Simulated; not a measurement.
# Co3NiGe4: further runs on a relaxed guess, part 2 of 4

Aim: for this structure of Co3NiGe4, compute bands, density of states and charges, tighten the relaxation, compute its phonons and repeat the electronic structure at other levels of theory.

DFT PBE, scalar-relativistic, plane waves, PAW. Earlier steps stand in the parts before.

### 3 A stricter relaxation, on the response runs' mesh and smearing

File input.yaml:

```yaml
crystal:
  lattice:
    - [3.2884844546, 1.8986073851, 2.692707413]
    - [-3.2884844546, 1.8986073851, 2.692707413]
    - [0.0, -3.7972147702, 2.692707413]
  atoms:
    - { symbol: Co, position: [0.860179735, 0.3660705095, 0.1350305129] }
    - { symbol: Co, position: [0.1350305129, 0.860179735, 0.3660705095] }
    - { symbol: Co, position: [0.3660705095, 0.1350305129, 0.860179735] }
    - { symbol: Ni, position: [0.6372625992, 0.6372625992, 0.6372625992] }
    - { symbol: Ge, position: [0.3371375423, 0.3371375423, 0.3371375423] }
    - { symbol: Ge, position: [0.1610403409, 0.6601298879, 0.8431488724] }
    - { symbol: Ge, position: [0.8431488724, 0.1610403409, 0.6601298879] }
    - { symbol: Ge, position: [0.6601298879, 0.8431488724, 0.1610403409] }
basis:
  ecutwfc: 420
kpoints:
  mp_grid: { grid: [12, 12, 12] }
hamiltonian:
  xc: pbe
scf:
  occupations: { method: fermi_dirac, width: 0.15 }
output:
  forces: true
  stress: true
  eigenvalues: true
relax:
  adjacent_minimum: "off"
  f_tol: 0.001
  max_steps: 60
  cell: { stress_tol: 0.01 }
```

Run with:

```bash
> dft run input.yaml --threads 4 --pin off --max-ram 8192MiB --backend cpu --events-out ev --progress --plain --runs-dir out
```

What it wrote:

```text
Warning: RAYON_NUM_THREADS=4 ignored (pool sized by the plan → 4); use --threads N
band count auto-derived: 76 (N_el = 125.0; filled up to band 63; 75 by the electrons, moments and atoms)
Engine: dft, aarch64-unknown-linux-gnu
Pseudopotentials: kind: paw
Pseudopotential: Co, paw, valence charge 17, recommended cutoff 420 eV (normal), Co.paw
Pseudopotential: Ni, paw, valence charge 18, recommended cutoff 420 eV (normal), Ni.paw
Pseudopotential: Ge, paw, valence charge 14, recommended cutoff 420 eV (normal), Ge.paw
Functional definition: PBE
  parameter kappa = 0.804
  parameter beta = 0.06672455060314922
  exchange = pbe_x(kappa = kappa, mu = beta*pi^2/3)
  correlation = pbe_c(beta = beta)
Crystal: 8 atoms, lattice volume = 100.872 Å³
Basis set: ecut = 420 eV, 1935 PW (Γ), exchange–correlation on 64×64×64 points (8 copies of the dense FFT grid, shifted against one another)
Bands: 76, of which v1, the nominal top of the filled ones, is band 63 counted from 1 (62 counted from 0)
Symmetry: 3 space group operations
Space group: R3 (ITA 146), of the structure as read, at distance tolerance 4.7e-5 Å
k-points: 294 of 1728 (time reversal used)
Non-local potential: Co, projectors of the file, l = 0: 3, l = 1: 2, l = 2: 3, l = 3: 1
Non-local potential: Ni, projectors of the file, l = 0: 3, l = 1: 2, l = 2: 3, l = 3: 1
Non-local potential: Ge, projectors of the file, l = 0: 2, l = 1: 2, l = 2: 3, l = 3: 1
PAW form: soft (Blöchl's): semilocal exchange-correlation on the pseudo side does not see the compensation charge
PAW one-centre angular grid: Co, 590 points (default); XC on 64 Gauss nodes
PAW one-centre angular grid: Ni, 590 points (default); XC on 64 Gauss nodes
PAW one-centre angular grid: Ge, 590 points (default); XC on 64 Gauss nodes
Initial density: superposition of atomic densities (neutral atoms: chi_scale 0, normalization atom), corrected by the library's trained network
Initial wavefunctions: pseudopotential atomic-orbital guess
Functional: x = pbe(κ = 0.804, μ = 0.2195149727645171), c = pbe(β = 0.06672455060314922)
SCF iter   1: F=—  HF=-38399.762630 eV  |F-HF|=—  |Δ(HF+E_count)|=         —  Δρ=5.09e-3  dr2=1.21e-2  ethr=1.77e-3  ⟨swp⟩=5.4  Hψ=68969  notcnv=0  defer=235
preconditioner: auto → Kerker (q_TF=auto, 2.828 Å⁻¹)  [metal: Δε(μ)=0.001 eV  Ē_g=16.709 eV  σ=0.150 eV  W_gap=0.00  n_scr=32 (ndim 8)  ℏωp=35.7 eV  f_vac=0.000  D(μ)=3.76/eV (n_scr^D=26)]
SCF iter   2: F=—  HF=-38399.763116 eV  |F-HF|=—  |Δ(HF+E_count)|=   4.85e-4  Δρ=2.36e-3  dr2=3.05e-3  ethr=9.71e-6  ⟨swp⟩=2.0  Hψ=43915  notcnv=0  defer=235
SCF iter   3: F=—  HF=-38399.763408 eV  |F-HF|=—  |Δ(HF+E_count)|=   2.92e-4  Δρ=5.93e-4  dr2=3.73e-4  ethr=2.44e-6  ⟨swp⟩=1.0  Hψ=21865  notcnv=0  defer=235
SCF iter   4: F=—  HF=-38399.763413 eV  |F-HF|=—  |Δ(HF+E_count)|=   5.32e-6  Δρ=1.56e-4  dr2=4.23e-5  ethr=2.99e-7  ⟨swp⟩=2.0  Hψ=37059  notcnv=0  defer=235
SCF iter   5: F=—  HF=-38399.763655 eV  |F-HF|=—  |Δ(HF+E_count)|=   2.42e-4  Δρ=7.75e-5  dr2=6.90e-6  ethr=3.39e-8  ⟨swp⟩=2.2  Hψ=30681  notcnv=0  defer=235
SCF iter   6: F=—  HF=-38399.763653 eV  |F-HF|=—  |Δ(HF+E_count)|=   2.14e-6  Δρ=2.32e-5  dr2=9.39e-7  ethr=5.52e-9  ⟨swp⟩=2.0  Hψ=31868  notcnv=0  defer=235
SCF iter   7: F=—  HF=-38399.763653 eV  |F-HF|=—  |Δ(HF+E_count)|=   2.27e-7  Δρ=1.61e-5  dr2=2.37e-7  ethr=7.51e-10  ⟨swp⟩=2.0  Hψ=32753  notcnv=0  defer=235
SCF iter   8: F=-38399.763653 eV  HF=-38399.763653 eV  |F-HF|=2.02e-8  |Δ(HF+E_count)|=   1.27e-8  Δρ=6.10e-6  dr2=2.58e-8  ethr=8.00e-11  ⟨swp⟩=7.8  Hψ=90815  notcnv=0
SCF 1 converged in 8 iterations: F = -38399.763653 eV  dr2 = 2.58e-8
relax step   1: F+E_penalty+E_count = -38399.76365305 eV  Δ(F+E_penalty+E_count) = +0.000e0 eV  max|allowed force component| = 1.194e-2 eV/Å  Δτ_max = 0.0000 Å  P = +0.443 GPa  Ω = 100.872 Å³  (8 SCF iters, dr2 threshold 1.00e-7 eV, accepted)
Crystal: 8 atoms, lattice volume = 101.066 Å³
Initial density: handed on by an earlier stage of this run
Initial wavefunctions: those handed on with the density
iter 1 solved again at ethr=6.09e-8 eV; its pass at ethr=3.10e-3 eV (dr2=7.62e-5 eV) is discarded
SCF iter   1: F=—  HF=-38399.763683 eV  |F-HF|=—  |Δ(HF+E_count)|=         —  Δρ=2.03e-4  dr2=6.35e-5  ethr=6.09e-8  ⟨swp⟩=2.0  Hψ=85919  notcnv=0
preconditioner: auto → Kerker (q_TF=auto, 2.827 Å⁻¹)  [metal: Δε(μ)=0.011 eV  Ē_g=16.703 eV  σ=0.150 eV  W_gap=0.02  n_scr=32 (ndim 8)  ℏωp=35.6 eV  f_vac=0.000  D(μ)=3.78/eV (n_scr^D=26)]
SCF iter   2: F=—  HF=-38399.763926 eV  |F-HF|=—  |Δ(HF+E_count)|=   2.43e-4  Δρ=1.29e-4  dr2=2.86e-5  ethr=5.08e-8  ⟨swp⟩=1.0  Hψ=22344  notcnv=0
SCF iter   3: F=—  HF=-38399.763920 eV  |F-HF|=—  |Δ(HF+E_count)|=   5.77e-6  Δρ=2.80e-5  dr2=1.21e-6  ethr=2.29e-8  ⟨swp⟩=2.5  Hψ=27421  notcnv=0
iter 4 did not close the SCF: its close was put off for the readings that it lacked (scf_convergence_deferred on its scf_iter line)
SCF iter   4: F=-38399.763920 eV  HF=-38399.763920 eV  |F-HF|=1.83e-9  |Δ(HF+E_count)|=   3.30e-7  Δρ=1.15e-5  dr2=7.75e-8  ethr=9.66e-10  ⟨swp⟩=2.0  Hψ=32203  notcnv=0
iter 5 did not close the SCF: its close was put off for the readings that it lacked (scf_convergence_deferred on its scf_iter line)
SCF iter   5: F=-38399.763920 eV  HF=-38399.763920 eV  |F-HF|=2.74e-8  |Δ(HF+E_count)|=   2.22e-8  Δρ=5.86e-6  dr2=2.75e-8  ethr=6.20e-11  ⟨swp⟩=2.0  Hψ=40563  notcnv=0
SCF iter   6: F=-38399.763920 eV  HF=-38399.763920 eV  |F-HF|=7.62e-9  |Δ(HF+E_count)|=   4.40e-9  Δρ=3.50e-6  dr2=1.05e-8  ethr=2.20e-11  ⟨swp⟩=2.0  Hψ=60600  notcnv=0
SCF 2 converged in 6 iterations: F = -38399.763920 eV  dr2 = 1.05e-8
relax step   2: F+E_penalty+E_count = -38399.76391971 eV  Δ(F+E_penalty+E_count) = -2.667e-4 eV  max|allowed force component| = 6.664e-3 eV/Å  Δτ_max = 0.0004 Å  P = +0.129 GPa  Ω = 101.066 Å³  energy of the carried Pulay correction = -1.018e-4 eV  (6 SCF iters, dr2 threshold 7.20e-7 eV, accepted)
Crystal: 8 atoms, lattice volume = 101.142 Å³
iter 1 solved again at ethr=1.70e-8 eV; its pass at ethr=3.10e-3 eV (dr2=2.13e-5 eV) is discarded
SCF iter   1: F=—  HF=-38399.763675 eV  |F-HF|=—  |Δ(HF+E_count)|=         —  Δρ=1.13e-4  dr2=1.87e-5  ethr=1.70e-8  ⟨swp⟩=2.0  Hψ=85917  notcnv=0
preconditioner: auto → Kerker (q_TF=auto, 2.826 Å⁻¹)  [metal: Δε(μ)=0.012 eV  Ē_g=16.697 eV  σ=0.150 eV  W_gap=0.02  n_scr=32 (ndim 8)  ℏωp=35.6 eV  f_vac=0.000  D(μ)=3.79/eV (n_scr^D=26)]
SCF iter   2: F=—  HF=-38399.763924 eV  |F-HF|=—  |Δ(HF+E_count)|=   2.49e-4  Δρ=6.70e-5  dr2=7.95e-6  ethr=1.50e-8  ⟨swp⟩=1.0  Hψ=22344  notcnv=0
SCF iter   3: F=—  HF=-38399.763923 eV  |F-HF|=—  |Δ(HF+E_count)|=   1.63e-6  Δρ=1.37e-5  dr2=3.43e-7  ethr=6.36e-9  ⟨swp⟩=2.2  Hψ=25016  notcnv=0
iter 4 did not close the SCF: its close was put off for the readings that it lacked (scf_convergence_deferred on its scf_iter line)
SCF iter   4: F=-38399.763923 eV  HF=-38399.763923 eV  |F-HF|=1.45e-8  |Δ(HF+E_count)|=   4.27e-8  Δρ=6.72e-6  dr2=3.00e-8  ethr=2.74e-10  ⟨swp⟩=2.0  Hψ=35159  notcnv=0
iter 5 did not close the SCF: its close was put off for the readings that it lacked (scf_convergence_deferred on its scf_iter line)
SCF iter   5: F=-38399.763923 eV  HF=-38399.763923 eV  |F-HF|=1.01e-8  |Δ(HF+E_count)|=  6.04e-10  Δρ=2.63e-6  dr2=5.19e-9  ethr=2.40e-11  ⟨swp⟩=2.0  Hψ=34213  notcnv=0
SCF iter   6: F=-38399.763923 eV  HF=-38399.763923 eV  |F-HF|=1.54e-9  |Δ(HF+E_count)|=   3.73e-9  Δρ=1.63e-6  dr2=2.22e-9  ethr=4.15e-12  ⟨swp⟩=2.0  Hψ=61673  notcnv=0
SCF 3 converged in 6 iterations: F = -38399.763923 eV  dr2 = 2.22e-9
relax step   3: F+E_penalty+E_count = -38399.76392258 eV  Δ(F+E_penalty+E_count) = -2.875e-6 eV  max|allowed force component| = 2.622e-3 eV/Å  Δτ_max = 0.0004 Å  P = -0.001 GPa  Ω = 101.142 Å³  energy of the carried Pulay correction = -1.419e-4 eV  (6 SCF iters, dr2 threshold 6.55e-8 eV, accepted)
[... 10 lines left out ...]
relax step   4: F+E_penalty+E_count = -38399.76393617 eV  Δ(F+E_penalty+E_count) = -1.359e-5 eV  max|allowed force component| = 1.729e-3 eV/Å  Δτ_max = 0.0012 Å  P = +0.001 GPa  Ω = 101.126 Å³  energy of the carried Pulay correction = -1.334e-4 eV  (7 SCF iters, dr2 threshold 4.30e-10 eV, accepted)
[... 9 lines left out ...]
relax step   5: F+E_penalty+E_count = -38399.76393508 eV  Δ(F+E_penalty+E_count) = +1.088e-6 eV  max|allowed force component| = 1.088e-3 eV/Å  Δτ_max = 0.0004 Å  P = -0.001 GPa  Ω = 101.129 Å³  energy of the carried Pulay correction = -1.354e-4 eV  (6 SCF iters, dr2 threshold 1.87e-10 eV, accepted)
[... 8 lines left out ...]
relax step   6: F+E_penalty+E_count = -38399.76393527 eV  Δ(F+E_penalty+E_count) = -1.909e-7 eV  max|allowed force component| = 3.695e-5 eV/Å  Δτ_max = 0.0002 Å  P = +0.000 GPa  Ω = 101.129 Å³  energy of the carried Pulay correction = -1.353e-4 eV  (6 SCF iters, dr2 threshold 7.40e-11 eV, accepted)
Initial wavefunctions: pseudopotential atomic-orbital guess (no wavefunctions were taken with the density)
iter 1 solved again at ethr=1.25e-7 eV; its pass at ethr=3.10e-3 eV (dr2=1.56e-4 eV) is discarded
SCF iter   1: F=—  HF=-38399.763389 eV  |F-HF|=—  |Δ(HF+E_count)|=         —  Δρ=4.22e-4  dr2=3.71e-6  ethr=1.25e-7  ⟨swp⟩=3.0  Hψ=134262  notcnv=0
SCF iter   2: F=—  HF=-38399.763955 eV  |F-HF|=—  |Δ(HF+E_count)|=   5.67e-4  Δρ=2.15e-4  dr2=9.73e-7  ethr=2.97e-9  ⟨swp⟩=1.2  Hψ=22556  notcnv=0
SCF iter   3: F=—  HF=-38399.764067 eV  |F-HF|=—  |Δ(HF+E_count)|=   1.12e-4  Δρ=2.84e-6  dr2=3.59e-9  ethr=7.78e-10  ⟨swp⟩=1.0  Hψ=22344  notcnv=0
SCF iter   4: F=—  HF=-38399.764067 eV  |F-HF|=—  |Δ(HF+E_count)|=   2.62e-9  Δρ=5.70e-7  dr2=1.09e-10  ethr=2.87e-12  ⟨swp⟩=2.0  Hψ=40903  notcnv=0
SCF iter   5: F=—  HF=-38399.764067 eV  |F-HF|=—  |Δ(HF+E_count)|=  7.28e-11  Δρ=3.04e-7  dr2=4.54e-11  ethr=1.00e-12  ⟨swp⟩=1.0  Hψ=22344  notcnv=0
SCF iter   6: F=—  HF=-38399.764067 eV  |F-HF|=—  |Δ(HF+E_count)|=  1.46e-11  Δρ=1.52e-7  dr2=1.66e-11  ethr=1.00e-12  ⟨swp⟩=1.0  Hψ=22344  notcnv=0
iter 7 did not close the SCF: its close was put off for the readings that it lacked (scf_convergence_deferred on its scf_iter line)
SCF iter   7: F=-38399.764067 eV  HF=-38399.764067 eV  |F-HF|=7.28e-12  |Δ(HF+E_count)|=  7.28e-12  Δρ=3.38e-8  dr2=6.13e-13  ethr=1.00e-12  ⟨swp⟩=1.0  Hψ=22344  notcnv=0
iter 8 did not close the SCF: its close was put off for the readings that it lacked (scf_convergence_deferred on its scf_iter line)
SCF iter   8: F=-38399.764067 eV  HF=-38399.764067 eV  |F-HF|=7.28e-12  |Δ(HF+E_count)|=  7.28e-12  Δρ=1.71e-8  dr2=1.82e-13  ethr=1.00e-12  ⟨swp⟩=1.0  Hψ=22344  notcnv=0
iter 9 did not close the SCF: its close was put off for the readings that it lacked (scf_convergence_deferred on its scf_iter line)
SCF iter   9: F=-38399.764067 eV  HF=-38399.764067 eV  |F-HF|=1.46e-11  |Δ(HF+E_count)|=  1.46e-11  Δρ=5.57e-9  dr2=3.04e-14  ethr=1.00e-12  ⟨swp⟩=1.0  Hψ=22344  notcnv=0
iter 10 did not close the SCF: its close was put off for the readings that it lacked (scf_convergence_deferred on its scf_iter line)
SCF iter  10: F=-38399.764067 eV  HF=-38399.764067 eV  |F-HF|=7.28e-12  |Δ(HF+E_count)|=  1.46e-11  Δρ=1.54e-9  dr2=2.43e-15  ethr=1.00e-12  ⟨swp⟩=1.0  Hψ=22344  notcnv=0
SCF iter  11: F=-38399.764067 eV  HF=-38399.764067 eV  |F-HF|=7.28e-12  |Δ(HF+E_count)|=  7.28e-12  Δρ=6.74e-10  dr2=3.54e-16  ethr=1.00e-12  ⟨swp⟩=2.0  Hψ=53275  notcnv=0
SCF 7 converged in 11 iterations: F = -38399.764067 eV  dr2 = 3.54e-16
relax step   7: F+E_penalty+E_count = -38399.76406721 eV  Δ(F+E_penalty+E_count) = -1.319e-4 eV  max|allowed force component| = 3.824e-5 eV/Å  Δτ_max = 0.0000 Å  P = +0.000 GPa  Ω = 101.129 Å³  stress off target by 3.86e-4 GPa  SCF on the basis re-selected at this cell (its energy is not comparable with the rows above)  (11 SCF iters)
basis re-selected at this cell: Δ(F+E_penalty+E_count) = -1.319e-4 eV, ΔP = +0.000 GPa vs the last step (what re-selecting the basis moved, of the pressure what is left beyond the Pulay correction that the steps carried, after the strain that the cell walked since its last selection, with what the two solves' SCF thresholds leave and, on support functions, any second-order correction that the steps lacked; it is no measure of the basis error at this ecutwfc). This SCF's stress stands 3.86e-4 GPa from its target on what of the cell is left free (relax.cell.stress_tol is 1.00e-2 GPa) and its largest allowed force component is 3.82e-5 eV/Å (relax.f_tol is 1.00e-3 eV/Å): within both
SCF converged after 11 iterations
Free energy (F): -38399.764067 eV
Harris-Foulkes:  -38399.764067 eV  (|F-HF|=7.28e-12)
Internal energy: -38399.472133 eV  (E = F + TS)
E sigma→0 (E₀):  -38399.618100 eV
Entropy (-TS):   -0.291935 eV (-36.492 meV/atom)
Fermi energy:    16.982260 eV
--- Per-component energies (eV) ---
  E_band       = -1278.205348
  E_kinetic    = 2102.356844
  E_local      = -20441.952974  (includes V_loc(G=0)·N_el)
  E_nonlocal   = 3695.365335
  E_hartree    = 8814.180877
  E_xc         = -867.470356
  E_vxc        = -988.452577  (∫ρ·V_xc dr)
  E_paw        = -14272.398109  (= ΣΔE_a)
  E_vpaw       = -3273.885615  (= ΣTr[D̂ρ^β])
  E_aug_tail   = 0.001884  (compensation charges beyond the density's cutoff)
  E_ewald      = -17429.555634
  E_smearing   = -0.291935  (= −TS)
  E_closure    = 0.000000  (closes the sum)
  Σ components = -38399.764067   (vs F -38399.764067, Δ=0.00e0)
--- Forces (eV/Å), atoms counted from 1 ---
  atom   1  Co    -0.00003713     0.00000131     0.00003007
  atom   2  Co     0.00001743    -0.00003281     0.00003007
  atom   3  Co     0.00001970     0.00003150     0.00003007
  atom   4  Ni    -0.00000000    -0.00000000     0.00000654
  atom   5  Ge    -0.00000000    -0.00000000     0.00001827
  atom   6  Ge    -0.00001271     0.00002419    -0.00003818
  atom   7  Ge    -0.00001459    -0.00002311    -0.00003818
  atom   8  Ge     0.00002731    -0.00000108    -0.00003818
  max |Σ_I F_I| component: 4.61e-7 eV/Å
--- Stress (GPa, compression-positive) ---
        0.000166       0.000000       0.000000
       -0.000000       0.000166      -0.000000
        0.000000      -0.000000       0.000386
  P = ⅓ Tr σ = 0.0002 GPa (0.002 kbar)
--- Band table (eV; the first three rows and the last of 294) ---
  k-point 0: bands = ["-86.5618", "-77.8108", "-77.8067", "-77.8067", "-47.0149", "-46.9661", "-46.9661", "-41.1996", "-41.1996", "-41.1838", "-41.1224", "-41.1224", "-41.1146", "-41.0979", "-41.0884", "-41.0884", "-8.0650", "-8.0496", "-8.0496", "-8.0319", "-8.0077", "-8.0077", "-7.9945", "-7.9945", "-7.9908", "-7.9676", "-7.9668", "-7.9668", "-7.9426", "-7.9426", "-7.9344", "-7.9309", "-7.9309", "-7.9126", "-7.9057", "-7.9057", "3.2423", "8.2632", "8.2632", "8.2867", "11.6332", "11.6895", "11.6895", "13.3230", "13.4258", "13.4258", "13.8632", "13.9837", "13.9837", "14.2638", "14.2638", "14.4239", "14.7740", "14.7740", "14.8823", "15.6659", "15.6659", "15.9319", "16.0744", "16.0744", "16.4737", "16.4737", "16.6877", "18.1288", "18.4408", "18.4408", "19.3332", "19.3332", "19.9388", "19.9388", "20.0483", "21.1555", "22.5640", "22.6429", "22.6429", "25.0675"]
  k-point 1: bands = ["-86.5618", "-77.8108", "-77.8070", "-77.8065", "-47.0149", "-46.9661", "-46.9661", "-41.2005", "-41.1987", "-41.1840", "-41.1242", "-41.1206", "-41.1145", "-41.0981", "-41.0885", "-41.0883", "-8.0650", "-8.0508", "-8.0485", "-8.0309", "-8.0086", "-8.0067", "-7.9964", "-7.9941", "-7.9891", "-7.9708", "-7.9669", "-7.9632", "-7.9451", "-7.9433", "-7.9348", "-7.9326", "-7.9286", "-7.9137", "-7.9051", "-7.9038", "3.2892", "7.7985", "8.3027", "8.6507", "11.3458", "11.7023", "12.0820", "12.9966", "13.2707", "13.7009", "13.8867", "13.9741", "14.0654", "14.2553", "14.2825", "14.4333", "14.7218", "14.7991", "14.9099", "15.6068", "15.7175", "15.9210", "16.0649", "16.0828", "16.4167", "16.5125", "16.7380", "17.9868", "18.2467", "18.5628", "19.0346", "19.3977", "20.0261", "20.0660", "20.1195", "21.4435", "22.0760", "22.8212", "23.3693", "24.4424"]
  k-point 2: bands = ["-86.5618", "-77.8107", "-77.8073", "-77.8064", "-47.0149", "-46.9661", "-46.9661", "-41.2012", "-41.1976", "-41.1844", "-41.1258", "-41.1189", "-41.1142", "-41.0986", "-41.0886", "-41.0881", "-8.0647", "-8.0518", "-8.0472", "-8.0289", "-8.0102", "-8.0048", "-7.9990", "-7.9924", "-7.9868", "-7.9753", "-7.9658", "-7.9596", "-7.9500", "-7.9454", "-7.9375", "-7.9325", "-7.9272", "-7.9158", "-7.9031", "-7.9002", "3.4293", "7.2407", "8.3962", "8.9511", "11.1533", "11.7888", "12.4696", "12.6407", "13.0083", "13.6913", "13.9733", "14.0589", "14.2094", "14.2635", "14.3196", "14.4518", "14.7013", "14.7680", "14.9636", "15.5435", "15.7258", "15.8826", "16.0520", "16.0980", "16.3499", "16.5084", "16.9573", "17.7669", "18.0363", "18.4648", "18.5751", "19.5406", "20.1827", "20.2368", "20.4183", "21.7696", "22.0425", "23.3218", "23.7549", "24.0056"]
  k-point 293: bands = ["-86.5618", "-77.8082", "-77.8082", "-77.8078", "-47.0149", "-46.9661", "-46.9661", "-41.1961", "-41.1942", "-41.1942", "-41.1298", "-41.1109", "-41.1109", "-41.1088", "-41.0865", "-41.0865", "-8.0421", "-8.0353", "-8.0353", "-8.0325", "-8.0248", "-8.0248", "-8.0126", "-8.0126", "-7.9633", "-7.9633", "-7.9594", "-7.9562", "-7.9562", "-7.9525", "-7.9357", "-7.9357", "-7.9308", "-7.9123", "-7.9088", "-7.9088", "6.9949", "7.0127", "7.0127", "7.0769", "10.1275", "10.2731", "10.3037", "10.3037", "14.0061", "14.0061", "14.1740", "14.1740", "14.1930", "14.3936", "14.3936", "14.4207", "15.3589", "15.3589", "15.4186", "15.6299", "15.6299", "15.7526", "15.7526", "15.8285", "16.2820", "16.2820", "16.5253", "16.6004", "20.9617", "21.0047", "21.0047", "21.0382", "21.9993", "21.9993", "22.0517", "22.0517", "24.7244", "24.8332", "24.9003", "24.9003"]
--- Relaxed structure (6 steps of the walk, 6 accepted, 1 SCFs on fresh bases) ---
  F+E_penalty+E_count = -38399.76406721 eV   max|allowed force component| = 3.824e-5 eV/Å   (the final SCF, on the basis selected at the relaxed cell)
  cell:  # Å, volume = 101.1294 Å³
    - [3.2903474713649836, 1.8996829983199777, 2.6965176444307772]
    - [-3.2903474713649836, 1.8996829983199777, 2.6965176444307772]
    - [-5.68029568546311e-20, -3.7993659966399553, 2.6965176444307772]
  atoms:
    - { symbol: Co, position: [0.8599315760686017, 0.3660109282667547, 0.1351265737927967] }
    - { symbol: Co, position: [0.13512657379279658, 0.8599315760686017, 0.3660109282667548] }
    - { symbol: Co, position: [0.3660109282667547, 0.13512657379279663, 0.8599315760686017] }
    - { symbol: Ni, position: [0.6373209706708308, 0.6373209706708308, 0.6373209706708308] }
    - { symbol: Ge, position: [0.3371545003921506, 0.3371545003921506, 0.3371545003921506] }
    - { symbol: Ge, position: [0.16104516714588207, 0.6600626654450896, 0.8433476183178941] }
    - { symbol: Ge, position: [0.8433476183178942, 0.16104516714588202, 0.6600626654450896] }
    - { symbol: Ge, position: [0.6600626654450896, 0.8433476183178943, 0.16104516714588196] }
```

Run time: 7.5 min. Hardware: 4 threads of Arm Neoverse V2, shared host; peak memory 1.8 GiB.

Step by step:

```
step  E - E(step 1) (eV/cell)  largest force component (eV/Å)  pressure (GPa)  volume (Å³)
   1                   0.0000                          0.0119            0.44       100.87
   2                  -0.0003                          0.0067            0.13       101.07
   3                  -0.0003                          0.0026            0.00       101.14
   4                  -0.0003                          0.0017            0.00       101.13
   5                  -0.0003                          0.0011            0.00       101.13
   6                  -0.0003                          0.0000            0.00       101.13
   7                  -0.0004                          0.0000            0.00       101.13
```

Step 1 is the start. Step 7 repeats the geometry before it on a plane-wave basis chosen anew for that cell, so its energy need not be comparable with the rows above.

Lengths and angles in the start's conventional setting:

|  | before | after | change |
| --- | --- | --- | --- |
| a (Å) | 6.577 | 6.581 | +0.1 % |
| b (Å) | 6.577 | 6.581 | +0.1 % |
| c (Å) | 8.078 | 8.090 | +0.1 % |
| volume (Å³/atom) | 12.61 | 12.64 | +0.3 % |
| shortest distance (Å) | 2.382 | 2.384 | +0.1 % |
| space group (0.01 Å) | R3 | R3 | same |

Forces and stress were held to the start's 3 operations: a distortion of lower symmetry was not tested.

[end of part 2 of 4]
